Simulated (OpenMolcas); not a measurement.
**Nd²⁺: CASSCF terms and fine-structure levels**

Aim: the low terms and levels of Nd²⁺, with their order and spacing.

Method: state-averaged CASSCF, spin-orbit coupling by RASSI with atomic mean-field integrals. Code: OpenMolcas 26.06.

3 further runs of the same task are left out: 3 that didn't finish.

## (1) What is computed

* Species: Nd²⁺ (neodymium, Z = 60, 58 electrons)
* Basis: ANO-R0 [6s4p2d1f], 35 functions
* Scalar Hamiltonian: X2C, finite nucleus
* Inactive shells: 1s 2s 2p 3s 3p 3d 4s 4p 4d 5s 5p
* Active space: 4 electrons in 7 orbitals (4f)
* Some configurations of this space: 4f4
* Orbitals: optimised for each spin and parity, averaged over all roots

The outer shells:

4f4
```
4f [↑ ][↑ ][↑ ][↑ ][  ][  ][  ]
```

Each step is its own input file, run in one work folder so that later steps find the files of earlier ones. Labels, J, g values, rates, χT and fits are worked out afterwards by a script from the matrices that RASSI stores.

## (2) GATEWAY and SEWARD: basis and integrals

File a.inp:

```
&GATEWAY
Coord
1

Nd 0.0 0.0 0.0
Basis=ANO-R0
Group=XYZ
NoMove
AngMom=0.0 0.0 0.0
AMFI
&SEWARD
```

Command:

```bash
OMP_NUM_THREADS=1 MOLCAS_MEM=2252 MOLCAS_PROJECT=a pymolcas a.inp > a.log
```

Standard output:

```text
Basis set label: ND.ANO-R...6S4P2D1F.

      Electronic valence basis set:
      ------------------
      Associated Effective Charge  60.000000 au
      Associated Actual Charge     60.000000 au
      Nuclear Model: Finite nucleus - Gaussian distribution
        Gaussian exponent, Xi/bohr**(-2):  1.72717E+08

      Shell  nPrim  nBasis  Cartesian Spherical Contaminant
         s      25       6        X
         p      19       4        X
         d      12       2                 X
         f      10       1                 X
                  Relativistic X2C integrals
                  Atomic mean-field integrals
```

## (3) The next step, first with a fault in its input

File a.inp:

```
&RASSCF
FileOrb=start.orb
Symmetry=1
Spin=5
nActEl=4 0 0
Inactive=15 12
Ras2=0 7
CIRoot=39 39 1
SDav=35
CIMx=300
Iter=73 100
PrWF=0.3
OrbListing=Nothing
MaxOrb=0
Atom
>>> COPY $Project.JobIph JOB001
```

It stopped with:

```text
--- RASSCF ---
Wave function specifications:
      -----------------------------

      Number of closed shell electrons          54
      Number of electrons in active shells       4
      Max number of holes in RAS1 space          0
      Max nr of electrons in RAS3 space          0
      Number of inactive orbitals               27
      Number of active orbitals                  7
      Number of secondary orbitals               1
      Spin quantum number                      2.0
      State symmetry                             1
Orbital specifications:
      -----------------------

      Symmetry species                           1   2
                                                ag  au
      Frozen orbitals                            0   0
      Inactive orbitals                         15  12
      Active orbitals                            0   7
      RAS1 orbitals                              0   0
      RAS2 orbitals                              0   7
      RAS3 orbitals                              0   0
      Secondary orbitals                         1   0
      Deleted orbitals                           0   0
      Number of basis functions                 16  19
      Number of CSFs                            35
      Number of root(s) required                39
 ************ ERROR ***********
  You can't ask for more roots
  than there are configurations
 ******************************
--- Stop Module: rasscf at  /rc=_RC_INPUT_ERROR_ ---
.####################.
.# User input error #.
.####################.
```

Diagnosis: CIRoot asks for more roots than the active space has configuration state functions. No number of this attempt is used.

## (4) CASSCF: quintets of even parity, 35 roots

File a.inp:

```
&RASSCF
FileOrb=start.orb
Symmetry=1
Spin=5
nActEl=4 0 0
Inactive=15 12
Ras2=0 7
CIRoot=35 35 1
SDav=35
CIMx=300
Iter=120 100
PrWF=0.3
OrbListing=Nothing
MaxOrb=0
Atom
>>> COPY $Project.JobIph JOB001
```

start.orb holds the contracted functions of the basis, ordered by shell, or the orbitals of the step before.

Standard output:

```text
Wave function specifications:
      -----------------------------

      Number of closed shell electrons          54
      Number of electrons in active shells       4
      Max number of holes in RAS1 space          0
      Max nr of electrons in RAS3 space          0
      Number of inactive orbitals               27
      Number of active orbitals                  7
      Number of secondary orbitals               1
      Spin quantum number                      2.0
      State symmetry                             1
Orbital specifications:
      -----------------------

      Symmetry species                           1   2
                                                ag  au
      Frozen orbitals                            0   0
      Inactive orbitals                         15  12
      Active orbitals                            0   7
      RAS1 orbitals                              0   0
      RAS2 orbitals                              0   7
      RAS3 orbitals                              0   0
      Secondary orbitals                         1   0
      Deleted orbitals                           0   0
      Number of basis functions                 16  19
      Number of CSFs                            35
      Number of root(s) required                35
      Iter CI   SX   CI       RASSCF       Energy    max ROT     max BLB   max BLB  Level Ln srch  Step   QN
          iter iter root      energy       change     param      element    value   shift minimum  type update
 Nr of preliminary CI iterations:   1
      Total energies have been shifted. Add                -9000.00 au
        1   1    6    0  -619.07160752    0.00E+00  -1.64E-02   15  16 1  6.31E-02*  0.00   0.00    SX    NO
        2   1    5    0  -619.07276646   -1.16E-03* -1.91E-03   15  16 1  7.30E-03*  0.00   0.00    SX    NO
        3   1    5    0  -619.07278201   -1.56E-05*  2.22E-04   15  16 1  8.50E-04*  0.00   0.00    SX    NO
        4   1    4    0  -619.07278222   -2.11E-07*  2.59E-05   15  16 1  9.90E-05   0.00   0.00    SX    NO
        5   1    3    0  -619.07278223   -2.85E-09   3.41E-06   15  16 1  1.15E-05   0.00   1.13    QN   YES
      Convergence after  5 iterations
        6   1    3    0  -619.07278223   -4.37E-11   3.41E-06    3  16 1 -4.21E-07   0.00   1.13    QN   YES
      Natural orbitals and occupation numbers for root  1
      sym 2:   0.838084   0.167121   0.242842   0.784994   0.336708   0.892489   0.737763
      Natural orbitals and occupation numbers for root  2
      sym 2:   0.253015   0.186769   0.924275   0.842205   0.345625   0.674973   0.773138
      Natural orbitals and occupation numbers for root  3
      sym 2:   0.138061   0.931653   0.291399   0.708173   0.898548   0.265841   0.766325
::    RASSCF root number  1 Total energy:  -9619.13563081
::    RASSCF root number  2 Total energy:  -9619.13563081
::    RASSCF root number  3 Total energy:  -9619.13563081
::    RASSCF root number  4 Total energy:  -9619.13563081
::    RASSCF root number  5 Total energy:  -9619.13563081
::    RASSCF root number  6 Total energy:  -9619.13563081
::    RASSCF root number  7 Total energy:  -9619.13563081
::    RASSCF root number  8 Total energy:  -9619.13563081
::    RASSCF root number  9 Total energy:  -9619.13563081
::    RASSCF root number 10 Total energy:  -9619.13563081
::    RASSCF root number 11 Total energy:  -9619.13563081
::    RASSCF root number 12 Total energy:  -9619.13563081
::    RASSCF root number 13 Total energy:  -9619.13563081
::    RASSCF root number 14 Total energy:  -9619.07278223
::    RASSCF root number 15 Total energy:  -9619.07278223
::    RASSCF root number 16 Total energy:  -9619.07278223
::    RASSCF root number 17 Total energy:  -9619.07278223
::    RASSCF root number 18 Total energy:  -9619.07278223
::    RASSCF root number 19 Total energy:  -9619.07278223
::    RASSCF root number 20 Total energy:  -9619.07278223
::    RASSCF root number 21 Total energy:  -9619.07278223
::    RASSCF root number 22 Total energy:  -9619.03686875
::    RASSCF root number 23 Total energy:  -9619.03686875
::    RASSCF root number 24 Total energy:  -9619.03686875
::    RASSCF root number 25 Total energy:  -9619.03686875
::    RASSCF root number 26 Total energy:  -9619.03686875
::    RASSCF root number 27 Total energy:  -9619.03686875
::    RASSCF root number 28 Total energy:  -9619.03686875
::    RASSCF root number 29 Total energy:  -9619.03686875
::    RASSCF root number 30 Total energy:  -9619.03686875
```

## (5) Reference wave functions, triplets of even parity, 210 roots

File a.inp:

```
&RASSCF
FileOrb=start.orb
Symmetry=1
Spin=3
nActEl=4 0 0
Inactive=15 12
Ras2=0 7
CIRoot=210 210 1
SDav=210
CIMx=300
Iter=120 100
PrWF=0.3
OrbListing=Nothing
MaxOrb=0
Atom
>>> COPY $Project.JobIph JOB002
```

Command:

```bash
OMP_NUM_THREADS=1 MOLCAS_MEM=2252 MOLCAS_PROJECT=a pymolcas a.inp > a.log
```

Standard output:

```text
Wave function specifications:
      -----------------------------

      Number of closed shell electrons          54
      Number of electrons in active shells       4
      Max number of holes in RAS1 space          0
      Max nr of electrons in RAS3 space          0
      Number of inactive orbitals               27
      Number of active orbitals                  7
      Number of secondary orbitals               1
      Spin quantum number                      1.0
      State symmetry                             1
Orbital specifications:
      -----------------------

      Symmetry species                           1   2
                                                ag  au
      Frozen orbitals                            0   0
      Inactive orbitals                         15  12
      Active orbitals                            0   7
      RAS1 orbitals                              0   0
      RAS2 orbitals                              0   7
      RAS3 orbitals                              0   0
      Secondary orbitals                         1   0
      Deleted orbitals                           0   0
      Number of basis functions                 16  19
      Number of CSFs                           210
      Number of root(s) required               210
      Iter CI   SX   CI       RASSCF       Energy    max ROT     max BLB   max BLB  Level Ln srch  Step   QN
          iter iter root      energy       change     param      element    value   shift minimum  type update
 Nr of preliminary CI iterations:   1
      Total energies have been shifted. Add                -9000.00 au
        1   1    2    0  -618.94646027    0.00E+00  -4.36E-09    3  16 1 -3.91E-07   0.00   0.00    SX    NO
        2   1    1    0  -618.94646027   -9.09E-12   0.00E+00    9  16 1  2.19E-09   0.00   0.00    SX    NO
        3   1    1    0  -618.94646027   -3.64E-12   0.00E+00    9  16 1  2.19E-09   0.00   0.00    SX    NO
        4   1    1    0  -618.94646027    3.64E-12   0.00E+00    9  16 1  2.19E-09   0.00   0.00    SX    NO
      Convergence after  4 iterations
        5   1    1    0  -618.94646027    3.64E-12   0.00E+00    9  16 1  2.19E-09   0.00   0.00    SX    NO
      Natural orbitals and occupation numbers for root  1
      sym 2:   0.543328   0.595466   0.557626   0.556637   0.581988   0.574827   0.590128
      Natural orbitals and occupation numbers for root  2
      sym 2:   0.593370   0.534338   0.594744   0.589508   0.564520   0.544678   0.578843
      Natural orbitals and occupation numbers for root  3
      sym 2:   0.592784   0.582167   0.570367   0.585981   0.551974   0.561655   0.555072
::    RASSCF root number  1 Total energy:  -9619.06100880
::    RASSCF root number  2 Total energy:  -9619.06100880
::    RASSCF root number  3 Total energy:  -9619.06100880
::    RASSCF root number  4 Total energy:  -9619.06100880
::    RASSCF root number  5 Total energy:  -9619.06100880
::    RASSCF root number  6 Total energy:  -9619.06100880
::    RASSCF root number  7 Total energy:  -9619.06100880
::    RASSCF root number  8 Total energy:  -9619.06100880
::    RASSCF root number  9 Total energy:  -9619.06100880
::    RASSCF root number 10 Total energy:  -9619.06100880
::    RASSCF root number 11 Total energy:  -9619.06100880
::    RASSCF root number 12 Total energy:  -9619.06100880
::    RASSCF root number 13 Total energy:  -9619.06100880
::    RASSCF root number 14 Total energy:  -9619.06100880
::    RASSCF root number 15 Total energy:  -9619.06100880
::    RASSCF root number 16 Total energy:  -9619.04017574
::    RASSCF root number 17 Total energy:  -9619.04017574
::    RASSCF root number 18 Total energy:  -9619.04017574
::    RASSCF root number 19 Total energy:  -9619.04017574
::    RASSCF root number 20 Total energy:  -9619.04017574
::    RASSCF root number 21 Total energy:  -9619.04017574
::    RASSCF root number 22 Total energy:  -9619.04017574
::    RASSCF root number 23 Total energy:  -9619.04017574
::    RASSCF root number 24 Total energy:  -9619.04017574
::    RASSCF root number 25 Total energy:  -9619.04017574
::    RASSCF root number 26 Total energy:  -9619.04017574
::    RASSCF root number 27 Total energy:  -9619.03221705
::    RASSCF root number 28 Total energy:  -9619.03221705
::    RASSCF root number 29 Total energy:  -9619.03221705
::    RASSCF root number 30 Total energy:  -9619.03221705
```

## (6) Reference wave functions, singlets of even parity, 196 roots

File a.inp:

```
&RASSCF
FileOrb=start.orb
Symmetry=1
Spin=1
nActEl=4 0 0
Inactive=15 12
Ras2=0 7
CIRoot=196 196 1
SDav=196
CIMx=300
Iter=120 100
PrWF=0.3
OrbListing=Nothing
MaxOrb=0
Atom
>>> COPY $Project.JobIph JOB003
```

Command:

```bash
OMP_NUM_THREADS=1 MOLCAS_MEM=2252 MOLCAS_PROJECT=a pymolcas a.inp > a.log
```

Standard output:

```text
Wave function specifications:
      -----------------------------

      Number of closed shell electrons          54
      Number of electrons in active shells       4
      Max number of holes in RAS1 space          0
      Max nr of electrons in RAS3 space          0
      Number of inactive orbitals               27
      Number of active orbitals                  7
      Number of secondary orbitals               1
      Spin quantum number                      0.0
      State symmetry                             1
Orbital specifications:
      -----------------------

      Symmetry species                           1   2
                                                ag  au
      Frozen orbitals                            0   0
      Inactive orbitals                         15  12
      Active orbitals                            0   7
      RAS1 orbitals                              0   0
      RAS2 orbitals                              0   7
      RAS3 orbitals                              0   0
      Secondary orbitals                         1   0
      Deleted orbitals                           0   0
      Number of basis functions                 16  19
      Number of CSFs                           196
      Number of root(s) required               196
      Iter CI   SX   CI       RASSCF       Energy    max ROT     max BLB   max BLB  Level Ln srch  Step   QN
          iter iter root      energy       change     param      element    value   shift minimum  type update
 Nr of preliminary CI iterations:   1
      Total energies have been shifted. Add                -9000.00 au
        1   1    1    0  -618.88329929    0.00E+00   0.00E+00    9  16 1  2.19E-09   0.00   0.00    SX    NO
        2   1    1    0  -618.88329929   -5.46E-12   0.00E+00    9  16 1  2.19E-09   0.00   0.00    SX    NO
        3   1    1    0  -618.88329929   -1.82E-12   0.00E+00    9  16 1  2.19E-09   0.00   0.00    SX    NO
        4   1    1    0  -618.88329929    1.82E-12   0.00E+00    9  16 1  2.19E-09   0.00   0.00    SX    NO
      Convergence after  4 iterations
        5   1    1    0  -618.88329929   -1.82E-12   0.00E+00    9  16 1  2.19E-09   0.00   0.00    SX    NO
      Natural orbitals and occupation numbers for root  1
      sym 2:   0.779499   0.303283   0.456080   0.377013   0.731560   0.749883   0.602681
      Natural orbitals and occupation numbers for root  2
      sym 2:   0.398544   0.308249   0.845149   0.455454   0.702323   0.531390   0.758891
      Natural orbitals and occupation numbers for root  3
      sym 2:   0.514065   0.766952   0.267571   0.753703   0.415270   0.576292   0.706147
::    RASSCF root number  1 Total energy:  -9619.01535850
::    RASSCF root number  2 Total energy:  -9619.01535850
::    RASSCF root number  3 Total energy:  -9619.01535850
::    RASSCF root number  4 Total energy:  -9619.01535850
::    RASSCF root number  5 Total energy:  -9619.01535850
::    RASSCF root number  6 Total energy:  -9619.01535850
::    RASSCF root number  7 Total energy:  -9619.01535850
::    RASSCF root number  8 Total energy:  -9619.01535850
::    RASSCF root number  9 Total energy:  -9619.01535850
::    RASSCF root number 10 Total energy:  -9619.01535850
::    RASSCF root number 11 Total energy:  -9619.01535850
::    RASSCF root number 12 Total energy:  -9619.01535850
::    RASSCF root number 13 Total energy:  -9619.01535850
::    RASSCF root number 14 Total energy:  -9619.01535850
::    RASSCF root number 15 Total energy:  -9619.01535850
::    RASSCF root number 16 Total energy:  -9619.01535850
::    RASSCF root number 17 Total energy:  -9619.01535850
::    RASSCF root number 18 Total energy:  -9619.00171797
::    RASSCF root number 19 Total energy:  -9619.00171797
::    RASSCF root number 20 Total energy:  -9619.00171797
::    RASSCF root number 21 Total energy:  -9619.00171797
::    RASSCF root number 22 Total energy:  -9619.00171797
::    RASSCF root number 23 Total energy:  -9618.99123921
::    RASSCF root number 24 Total energy:  -9618.99123921
::    RASSCF root number 25 Total energy:  -9618.99123921
::    RASSCF root number 26 Total energy:  -9618.99123921
::    RASSCF root number 27 Total energy:  -9618.99123921
::    RASSCF root number 28 Total energy:  -9618.99123921
::    RASSCF root number 29 Total energy:  -9618.99123921
::    RASSCF root number 30 Total energy:  -9618.99123921
```

(Continued in part 2 of 2.)
